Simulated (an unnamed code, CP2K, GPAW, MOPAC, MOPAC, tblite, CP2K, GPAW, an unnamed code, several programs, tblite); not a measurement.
**What cheap methods get right for ScCuO2**

Aim: run ScCuO2 through methods of unlike cost and see what each gets.

Program: MOPAC, tblite, CP2K, GPAW, the unnamed code (versions at each run). Level of theory: no spin polarisation, static lattice; gaps from single points on the cell relaxed beforehand with r²SCAN. These are calculated values, not measurements.

### Step 1. Starting point

The structure is trigonal, space group R-3m (No. 166). The conventional cell has a = 3.216 Å, b = 3.216 Å, c = 17.031 Å, α = 90.00°, β = 90.00°, γ = 120.00°. Sc (site symmetry -3m) is surrounded by 6 O at 2.12 Å. Around Cu (site symmetry -3m) lie 2 O at 1.82 Å. O (site symmetry 3m) has 1 Cu at 1.82 Å and 3 Sc at 2.12 Å as nearest neighbours.

Structure file:

```
Sc Cu O
1.0
     1.60793    0.92834    5.67687
    -1.60793    0.92834    5.67687
     0.00000   -1.85668    5.67687
Sc Cu O
1 1 2
Direct
  0.50000 0.50000 0.50000
  0.00000 0.00000 0.00000
  0.10696 0.10696 0.10696
  0.89304 0.89304 0.89304
```

### Step 2. PM7 (semi-empirical, MOPAC 23.2.5)

The gap of PM6 and PM7 is a difference of Hartree-Fock-like orbital energies, with no screening; it often comes out too large, and it hangs on the parameters.

File run.mop:

```
PM7 1SCF GRADIENTS AUX(PRECISION=6) THREADS=1
crystal as a cluster of 3x3x1 conventional cells

Sc 0.000000 1 0.000000 1 8.515300 1
Cu 0.000000 1 0.000000 1 0.000000 1
O -0.000000 1 0.000000 1 1.821590 1
O 0.000000 1 0.000000 1 15.209010 1
Sc -1.607930 1 2.785017 1 8.515300 1
Cu -1.607930 1 2.785017 1 0.000000 1
O -1.607930 1 2.785017 1 1.821590 1
O -1.607930 1 2.785017 1 15.209010 1
Sc -3.215861 1 5.570034 1 8.515300 1
Cu -3.215861 1 5.570034 1 0.000000 1
O -3.215861 1 5.570034 1 1.821590 1
O -3.215861 1 5.570034 1 15.209010 1
Sc 3.215861 1 0.000000 1 8.515300 1
Cu 3.215861 1 0.000000 1 0.000000 1
O 3.215861 1 0.000000 1 1.821590 1
O 3.215861 1 0.000000 1 15.209010 1
Sc 1.607930 1 2.785017 1 8.515300 1
Cu 1.607930 1 2.785017 1 0.000000 1
O 1.607930 1 2.785017 1 1.821590 1
O 1.607930 1 2.785017 1 15.209010 1
Sc 1.607930 1 0.928339 1 14.192167 1
Cu 1.607930 1 0.928339 1 5.676867 1
O 1.607930 1 0.928339 1 7.498457 1
O 1.607930 1 0.928339 1 3.855277 1
Sc 0.000000 1 5.570034 1 8.515300 1
Cu 0.000000 1 5.570034 1 0.000000 1
O 0.000000 1 5.570034 1 1.821590 1
O 0.000000 1 5.570034 1 15.209010 1
Sc 0.000000 1 3.713356 1 14.192167 1
Cu 0.000000 1 3.713356 1 5.676867 1
O 0.000000 1 3.713356 1 7.498457 1
O 0.000000 1 3.713356 1 3.855277 1
Sc 0.000000 1 1.856678 1 2.838433 1
Cu 0.000000 1 1.856678 1 11.353734 1
O 0.000000 1 1.856678 1 13.175324 1
O 0.000000 1 1.856678 1 9.532143 1
Sc -1.607930 1 6.498373 1 14.192167 1
Cu -1.607930 1 6.498373 1 5.676867 1
O -1.607930 1 6.498373 1 7.498457 1
O -1.607930 1 6.498373 1 3.855277 1
Sc -1.607930 1 4.641695 1 2.838433 1
Cu -1.607930 1 4.641695 1 11.353734 1
O -1.607930 1 4.641695 1 13.175324 1
O -1.607930 1 4.641695 1 9.532143 1
Sc -3.215861 1 7.426712 1 2.838433 1
Cu -3.215861 1 7.426712 1 11.353734 1
O -3.215861 1 7.426712 1 13.175324 1
O -3.215861 1 7.426712 1 9.532143 1
Sc 6.431722 1 0.000000 1 8.515300 1
Cu 6.431722 1 0.000000 1 0.000000 1
O 6.431722 1 0.000000 1 1.821590 1
O 6.431722 1 0.000000 1 15.209010 1
Sc 4.823791 1 2.785017 1 8.515300 1
Cu 4.823791 1 2.785017 1 0.000000 1
O 4.823791 1 2.785017 1 1.821590 1
O 4.823791 1 2.785017 1 15.209010 1
Sc 4.823791 1 0.928339 1 14.192167 1
Cu 4.823791 1 0.928339 1 5.676867 1
O 4.823791 1 0.928339 1 7.498457 1
O 4.823791 1 0.928339 1 3.855277 1
Sc 3.215861 1 5.570034 1 8.515300 1
Cu 3.215861 1 5.570034 1 0.000000 1
O 3.215861 1 5.570034 1 1.821590 1
O 3.215861 1 5.570034 1 15.209010 1
Sc 3.215861 1 3.713356 1 14.192167 1
Cu 3.215861 1 3.713356 1 5.676867 1
O 3.215861 1 3.713356 1 7.498457 1
O 3.215861 1 3.713356 1 3.855277 1
Sc 3.215861 1 1.856678 1 2.838433 1
Cu 3.215861 1 1.856678 1 11.353734 1
O 3.215861 1 1.856678 1 13.175324 1
O 3.215861 1 1.856678 1 9.532143 1
Sc 1.607930 1 6.498373 1 14.192167 1
Cu 1.607930 1 6.498373 1 5.676867 1
O 1.607930 1 6.498373 1 7.498457 1
O 1.607930 1 6.498373 1 3.855277 1
Sc 1.607930 1 4.641695 1 2.838433 1
Cu 1.607930 1 4.641695 1 11.353734 1
O 1.607930 1 4.641695 1 13.175324 1
O 1.607930 1 4.641695 1 9.532143 1
Sc 0.000000 1 7.426712 1 2.838433 1
Cu 0.000000 1 7.426712 1 11.353734 1
O 0.000000 1 7.426712 1 13.175324 1
O 0.000000 1 7.426712 1 9.532143 1
Sc 8.039652 1 0.928339 1 14.192167 1
Cu 8.039652 1 0.928339 1 5.676867 1
O 8.039652 1 0.928339 1 7.498457 1
O 8.039652 1 0.928339 1 3.855277 1
Sc 6.431722 1 3.713356 1 14.192167 1
Cu 6.431722 1 3.713356 1 5.676867 1
O 6.431722 1 3.713356 1 7.498457 1
O 6.431722 1 3.713356 1 3.855277 1
Sc 6.431722 1 1.856678 1 2.838433 1
Cu 6.431722 1 1.856678 1 11.353734 1
O 6.431722 1 1.856678 1 13.175324 1
O 6.431722 1 1.856678 1 9.532143 1
Sc 4.823791 1 6.498373 1 14.192167 1
Cu 4.823791 1 6.498373 1 5.676867 1
O 4.823791 1 6.498373 1 7.498457 1
O 4.823791 1 6.498373 1 3.855277 1
Sc 4.823791 1 4.641695 1 2.838433 1
Cu 4.823791 1 4.641695 1 11.353734 1
O 4.823791 1 4.641695 1 13.175324 1
O 4.823791 1 4.641695 1 9.532143 1
Sc 3.215861 1 7.426712 1 2.838433 1
Cu 3.215861 1 7.426712 1 11.353734 1
O 3.215861 1 7.426712 1 13.175324 1
O 3.215861 1 7.426712 1 9.532143 1
Tv 9.647582 1 0.000000 1 0.000000 1
Tv -4.823791 1 8.355051 1 0.000000 1
Tv 0.000000 1 0.000000 1 17.030600 1
```

Run with:

```bash
$ mopac run.mop
```

The program printed:

```text
be used
 *  1SCF       - DO 1 SCF AND THEN STOP
 *  THREADS=1  - MULTI-THREADING NOT USED
 *  T=         - A TIME OF 172800.0 SECONDS REQUESTED
 *  DUMP=N     - RESTART FILE WRITTEN EVERY 7200.0 SECONDS REQUESTED
 *  AUX        - OUTPUT AUXILIARY INFORMATION
 *  GRADIENTS  - ALL GRADIENTS TO BE PRINTED
 *******************************************************************************
PM7 1SCF GRADIENTS AUX(PRECISION=6) THREADS=1
 crystal as a cluster of 3x3x1 conventional cells

   ATOM   CHEMICAL          X               Y               Z
  NUMBER   SYMBOL      (ANGSTROMS)     (ANGSTROMS)     (ANGSTROMS)

     1      Sc          0.00000000  *   0.00000000  *   8.51530000  *
     2      Cu          0.00000000  *   0.00000000  *   0.00000000  *
     3       O         -0.00000000  *   0.00000000  *   1.82159000  *
[... 107 lines of this table left out ...]
   111      Tv          0.00000000  *   0.00000000  *  17.03060000  *

                   THE SYSTEM IS A SOLID

                UNIT CELL TRANSLATION VECTORS

              X                Y              Z
    T1 =     9.6475820      0.0000000      0.0000000
    T2 =    -4.8237910      8.3550510      0.0000000
    T3 =     0.0000000      0.0000000     17.0306000

          CARTESIAN COORDINATES

    NO.       ATOM           X           Y           Z

     1        Sc          0.0000      0.0000      8.5153
     2        Cu          0.0000      0.0000      0.0000
     3         O         -0.0000      0.0000      1.8216
[... 104 lines of this table left out ...]
   108         O          3.2159      7.4267      9.5321

 General Reference for PM7:
 "Optimization of Parameters for Semiempirical Methods VI: More Modifications to the
 NDDO Approximations and Re-optimization of Parameters", J. J. P. Stewart, J. Mol. Mod., 1:32, 19 (2013)

           Empirical Formula: O54 Sc27 Cu27  =   108 atoms

      RHF CALCULATION, NO. OF DOUBLY OCCUPIED LEVELS = 351

                   THE SYSTEM IS A SOLID

                UNIT CELL TRANSLATION VECTORS

              X                Y              Z
    T1 =     9.6475820      0.0000000      0.0000000
    T2 =    -4.8237910      8.3550510      0.0000000
    T3 =     0.0000000      0.0000000     17.0306000

 -------------------------------------------------------------------------------
 PM7 1SCF GRADIENTS AUX(PRECISION=6) THREADS=1
 crystal as a cluster of 3x3x1 conventional cells

     1SCF WAS SPECIFIED, SO BFGS WAS NOT USED
     SCF FIELD WAS ACHIEVED

                              PM7 CALCULATION
                                                       MOPAC v23.2.5 Linux

          FINAL HEAT OF FORMATION =      -4590.08943 KCAL/MOL =  -19204.93419 KJ/MOL
          H.o.F. per unit cell    =       -170.00331 KCAL, for 27 unit cells, unit cell = O2 Sc1 Cu1

          GRADIENT NORM           =       2019.46584          =       194.32320 PER ATOM
          IONIZATION POTENTIAL    =          7.948107 EV
          HOMO LUMO ENERGIES (EV) =         -7.948 -4.278
          NO. OF FILLED LEVELS    =        351
          MOLECULAR WEIGHT        =       3793.5189         POINT GROUP:  C1

          VOLUME OF UNIT CELL     =       1372.769 CUBIC ANGSTROMS

          DENSITY                 =          4.589 GRAMS/CC
                              A   =          9.648 ANGSTROMS
                              B   =          9.648 ANGSTROMS
                              C   =         17.031 ANGSTROMS
                            ALPHA =         90.000 DEGREES
                            BETA  =         90.000 DEGREES
                            GAMMA =        120.000 DEGREES

[... 24 lines left out ...]
       FINAL  POINT  AND  DERIVATIVES
[... 106 lines left out ...]
    105         35  O    CARTESIAN Z    13.175324     -8.773685  KCAL/ANGSTROM
    106         36  O    CARTESIAN X     0.000000     -0.003899  KCAL/ANGSTROM
    107         36  O    CARTESIAN Y     1.856678      0.047610  KCAL/ANGSTROM
    108         36  O    CARTESIAN Z     9.532143      8.764729  KCAL/ANGSTROM
    109         37 Sc    CARTESIAN X    -1.607930     -0.174208  KCAL/ANGSTROM
    110         37 Sc    CARTESIAN Y     6.498373     -0.136742  KCAL/ANGSTROM
    111         37 Sc    CARTESIAN Z    14.192167      0.257714  KCAL/ANGSTROM
    112         38 Cu    CARTESIAN X    -1.607930      0.034860  KCAL/ANGSTROM
    113         38 Cu    CARTESIAN Y     6.498373      0.022871  KCAL/ANGSTROM
    114         38 Cu    CARTESIAN Z     5.676867     -0.013628  KCAL/ANGSTROM
    115         39  O    CARTESIAN X    -1.607930     -0.095204  KCAL/ANGSTROM
    116         39  O    CARTESIAN Y     6.498373     -0.066362  KCAL/ANGSTROM
    117         39  O    CARTESIAN Z     7.498457     -9.585569  KCAL/ANGSTROM
    118         40  O    CARTESIAN X    -1.607930      0.006713  KCAL/ANGSTROM
    119         40  O    CARTESIAN Y     6.498373      0.022544  KCAL/ANGSTROM
    120         40  O    CARTESIAN Z     3.855277      9.646485  KCAL/ANGSTROM
    121         41 Sc    CARTESIAN X    -1.607930      0.011256  KCAL/ANGSTROM
    122         41 Sc    CARTESIAN Y     4.641695     -0.167487  KCAL/ANGSTROM
    123         41 Sc    CARTESIAN Z     2.838433     -0.535635  KCAL/ANGSTROM
    124         42 Cu    CARTESIAN X    -1.607930      0.114621  KCAL/ANGSTROM
    125         42 Cu    CARTESIAN Y     4.641695     -0.164087  KCAL/ANGSTROM
    126         42 Cu    CARTESIAN Z    11.353734      0.019439  KCAL/ANGSTROM
    127         43  O    CARTESIAN X    -1.607930     -0.134503  KCAL/ANGSTROM
    128         43  O    CARTESIAN Y     4.641695      0.159720  KCAL/ANGSTROM
    129         43  O    CARTESIAN Z    13.175324     -9.166973  KCAL/ANGSTROM
    130         44  O    CARTESIAN X    -1.607930     -0.171244  KCAL/ANGSTROM
    131         44  O    CARTESIAN Y     4.641695      0.188453  KCAL/ANGSTROM
    132         44  O    CARTESIAN Z     9.532143      9.016359  KCAL/ANGSTROM
    133         45 Sc    CARTESIAN X    -3.215861     -0.235322  KCAL/ANGSTROM
    134         45 Sc    CARTESIAN Y     7.426712      0.002982  KCAL/ANGSTROM
    135         45 Sc    CARTESIAN Z     2.838433     -0.260523  KCAL/ANGSTROM
    136         46 Cu    CARTESIAN X    -3.215861     -0.039239  KCAL/ANGSTROM
    137         46 Cu    CARTESIAN Y     7.426712      0.214633  KCAL/ANGSTROM
    138         46 Cu    CARTESIAN Z    11.353734      0.013765  KCAL/ANGSTROM
    139         47  O    CARTESIAN X    -3.215861     -0.001955  KCAL/ANGSTROM
    140         47  O    CARTESIAN Y     7.426712     -0.2
[...]
00000000     1.821590000
  16    O        3.215861000     0.000000000    15.209010000
  17   Sc        1.607930000     2.785017000     8.515300000
  18   Cu        1.607930000     2.785017000     0.000000000
[... 89 lines of this table left out ...]
 108    O        3.215861000     7.426712000     9.532143000

           Empirical Formula: O54 Sc27 Cu27  =   108 atoms

                  EIGENVALUES
 -32.40315 -29.82551 -29.82550 -26.05120 -26.04992 -26.04957 -26.04854 -26.04727
 -26.04391 -25.35049 -25.35041 -25.34987 -25.34976 -25.34946 -25.34924 -25.34359
 -25.34317 -25.34280 -25.34225 -25.34012 -25.33971 -24.91341 -24.91339 -24.13733
[... 84 lines of this table left out ...]
  31.59554  31.59783  31.59957  31.60051  31.68604  31.68622

              NET ATOMIC CHARGES AND DIPOLE CONTRIBUTIONS

  ATOM NO.   TYPE          CHARGE      No. of ELECS.   s-Pop       p-Pop       d-Pop
    1         Sc           1.833884        1.1661     0.53567     0.62939     0.00105
    2         Cu           0.843151       10.1568     0.33037     0.05229     9.77419
    3          O          -1.337236        7.3372     1.91191     5.42532
[... 104 lines of this table left out ...]
  108          O          -1.336926        7.3369     1.91189     5.42503

          ATOMIC ORBITAL ELECTRON POPULATIONS

     Atom    s        px        py        pz      x^2-y^2     xz        z^2       yz        xy
    1 Sc   0.53567   0.22419   0.22416   0.18104   0.00023   0.00029   0.00002   0.00029   0.00023
    2 Cu   0.33037   0.00323   0.00323   0.04584   1.99988   1.79523   1.99962   1.97953   1.99993
    3  O   1.91191   1.81076   1.81069   1.80387
[... 104 lines of this table left out ...]
  108  O   1.91189   1.81058   1.81070   1.80375

 **********************
 *                    *
 * JOB ENDED NORMALLY *
 *                    *
 **********************

 == MOPAC DONE ==
```

Gap 3.67 eV. The 108 atoms of the cluster fold only a few k-points onto the zone centre, so gap and energy may not be converged in the cluster's size.

### Step 3. GFN1-xTB (tight binding, tblite 0.8.0)

File run.py:

```python
import json
from ase import Atoms
from ase.build import make_supercell
from ase.units import Bohr, GPa, Hartree
from tblite.interface import Calculator

atoms = Atoms(['Sc', 'Cu', 'O', 'O'],
              cell=[[1.60793039, 0.92833904, 5.67686678], [-1.60793039, 0.92833904, 5.67686678], [0.0, -1.85667809, 5.67686678]],
              scaled_positions=[[0.5, 0.5, 0.5], [0.0, 0.0, 0.0], [0.106959832, 0.106959832, 0.106959832], [0.893040168, 0.893040168, 0.893040168]],
              pbc=True)
cluster = make_supercell(atoms, [[3, -3, 0], [0, 3, -3], [1, 1, 1]])
calc = Calculator('GFN1-xTB', cluster.numbers, cluster.positions / Bohr, lattice=cluster.cell[:] / Bohr, periodic=cluster.pbc)
calc.set('temperature', 0.02 / Hartree)
calc.set('max-iter', 150)
res = calc.singlepoint()
levels = res.get('orbital-energies') * Hartree
nv = round(res.get('orbital-occupations').sum() / 2)
cells = len(cluster) // len(atoms)
out = {'energy_per_cell': res.get('energy') * Hartree / cells, 'homo': levels[nv - 1], 'lumo': levels[nv],
       'stress': (-res.get('virial') * Hartree / cluster.get_volume() / GPa).tolist(), 'charges': res.get('charges')[:len(atoms)].tolist(), 'electrons': 2 * nv / cells}
json.dump(out, open('results.json', 'w'))
for key, value in out.items():
    print(key, value)
```

Run with:

```bash
$ python run.py
```

The program printed:

```text
------------------------------------------------------------
  cycle        total energy    energy error   density error
------------------------------------------------------------
      1     -382.8494240770  -3.8242915E+02   1.1269042E+00
      2     -392.2115632348  -9.3621392E+00   2.3647252E+00
      3     -397.7843607522  -5.5727975E+00   6.4814932E-01
      4     -406.1251182890  -8.3407575E+00   4.6894326E-01
      5     -403.8944384706   2.2306798E+00   4.0107989E-01
      6     -406.1618755658  -2.2674371E+00   3.3843104E-01
      7     -406.7861097751  -6.2423421E-01   2.9160694E-01
      8     -406.7533646676   3.2745107E-02   2.9396981E-01
      9     -406.6983618700   5.5002798E-02   2.9757245E-01
     10     -408.1526157929  -1.4542539E+00   1.5918812E-01
     11     -408.5483279407  -3.9571215E-01   9.1651124E-02
     12     -408.5792971503  -3.0969210E-02   8.3036435E-02
     13     -408.7403351547  -1.6103800E-01   1.8652039E-02
     14     -408.7444697937  -4.1346390E-03   1.4299375E-02
     15     -408.7397095140   4.7602797E-03   1.9794784E-02
     16     -408.7479588108  -8.2492968E-03   7.2513361E-03
     17     -408.7490636446  -1.1048338E-03   4.8560080E-03
     18     -408.7496529394  -5.8929480E-04   3.0214235E-03
     19     -408.7498618029  -2.0886344E-04   9.3356170E-04
     20     -408.7498776088  -1.5805925E-05   5.0615515E-04
     21     -408.7498806878  -3.0790067E-06   4.1032456E-04
     22     -408.7498786856   2.0021533E-06   4.8698378E-04
     23     -408.7498838205  -5.1348458E-06   2.4213903E-04
     24     -408.7498850965  -1.2760156E-06   1.2091659E-04
     25     -408.7498854474  -3.5091432E-07   5.4845396E-05
     26     -408.7498854893  -4.1924352E-08   3.9777310E-05
     27     -408.7498855360  -4.6616037E-08   9.8578233E-07
------------------------------------------------------------

energy_per_cell -411.9500341753609
homo -13.178561134031224
lumo -12.842767559198995
stress [[-1.3594890729883935, -0.0002940502807393935, 2.5407954906824932e-06], [-0.000294050280739413, -1.3598286130668096, 8.069939146760485e-07], [2.5407954906913646e-06, 8.069939147378794e-07, 8.626862881354302]]
charges [0.7373027508468107, 0.43389241627143016, -0.5855917317234933, -0.5855914287614588]
electrons 26.0
```

Hardware: 1 thread of Intel Xeon Platinum 8259CL at 2.50GHz (Skylake/Cascade Lake), shared host.

Gap 0.34 eV; pressure 2.0 GPa. The 108 atoms of the cluster fold only a few k-points onto the zone centre, so gap and energy may not be converged in the cluster's size.

### Step 4. PBE/single-zeta (small basis, GPAW 26.7.0)

A small atomic basis brings errors of its own in gap and pressure, and the grid adds noise to the pressure.

File run.py:

```python
import json
from ase import Atoms
from gpaw import GPAW, PW, FermiDirac

atoms = Atoms(['Sc', 'Cu', 'O', 'O'],
              cell=[[1.60793039, 0.92833904, 5.67686678], [-1.60793039, 0.92833904, 5.67686678], [0.0, -1.85667809, 5.67686678]],
              scaled_positions=[[0.5, 0.5, 0.5], [0.0, 0.0, 0.0], [0.106959832, 0.106959832, 0.106959832], [0.893040168, 0.893040168, 0.893040168]],
              pbc=True)
calc = GPAW(mode='lcao', basis='sz(dzp)', h=0.2, xc='PBE', kpts={'size': (6, 6, 6), 'gamma': True},
            occupations=FermiDirac(0.02), maxiter=100, legacy_gpaw=True, txt='gpaw.txt')
atoms.calc = calc
res = {'energy': atoms.get_potential_energy(force_consistent=True)}
res['electrons'] = calc.get_number_of_electrons()
res['k'] = calc.get_ibz_k_points().tolist()
res['levels'] = [calc.get_eigenvalues(kpt=i).tolist() for i in range(len(res['k']))]
points = [[0.0, 0.0, 0.0], [0.5, 0.5, 0.5], [0.815505, 0.184495, 0.5], [0.5, -0.184495, 0.184495], [0.5, 0.0, 0.0], [0.342247, -0.342247, 0.0], [0.657753, 0.0, 0.342247], [0.5, 0.0, 0.5], [0.0, 0.0, 0.5]]
bands = calc.fixed_density(kpts=points, symmetry='off', txt='bands.txt')
res['points'] = [bands.get_eigenvalues(kpt=i).tolist() for i in range(len(points))]
json.dump(res, open('results.json', 'w'))
print('free energy (eV):', round(res['energy'], 5))
```

Run with:

```bash
$ python run.py
```

The program printed, shortened:

```text
[...]
    cutoffs:
[...]
  Total Charge: 0.000000
[...]
Number of atoms: 4
[...]
Number of bands in calculation: 25
Number of valence electrons: 34
[...]
iter:   1    -5.495433        c
[...]
iter:  15    -3.235298c       c -4.34c
Converged after 15 iterations.
Dipole moment: (-0.000000, -0.000073, 0.768162) |e|*Ang
Energy contributions relative to reference atoms: (reference = -69892.039564)
Kinetic:         +6.165334
Potential:      +17.385008
External:        +0.000000
XC:             -21.046668
Entropy (-ST):   -0.000000
Local:           -5.738971
SIC:             +0.000000
--------------------------
Free energy:     -3.235298
Extrapolated:    -3.235298
[...]
 Kpt  Band  Eigenvalues  Occupancy
  0    15      5.24548    2.00000
  0    16      5.24769    2.00000
  0    17      8.50805    0.00000
  0    18      8.50915    0.00000
  1    15      5.27271    2.00000
  1    16      5.29519    2.00000
  1    17      8.62248    0.00000
  1    18      8.83690    0.00000
Fermi level: 7.85666
Gap: 1.902 eV
Transition (v -> c):
  (s=0, k=3, n=16, [0.00, 0.00, 0.50]) -> (s=0, k=57, n=17, [0.50, 0.17, 0.50])
Direct/indirect transitions are different
Direct gap: 2.374 eV
Transition at: (s=0, k=20, n=16, [0.33, -0.33, 0.00])
free energy (eV): -3.2353
```

Run time: 85 s. Hardware: 1 thread of Intel Xeon Platinum 8259CL at 2.50GHz (Skylake/Cascade Lake), shared host; peak memory 0.17 GiB.

Gap 1.90 eV.

(Part 1 of 3 ends here.)
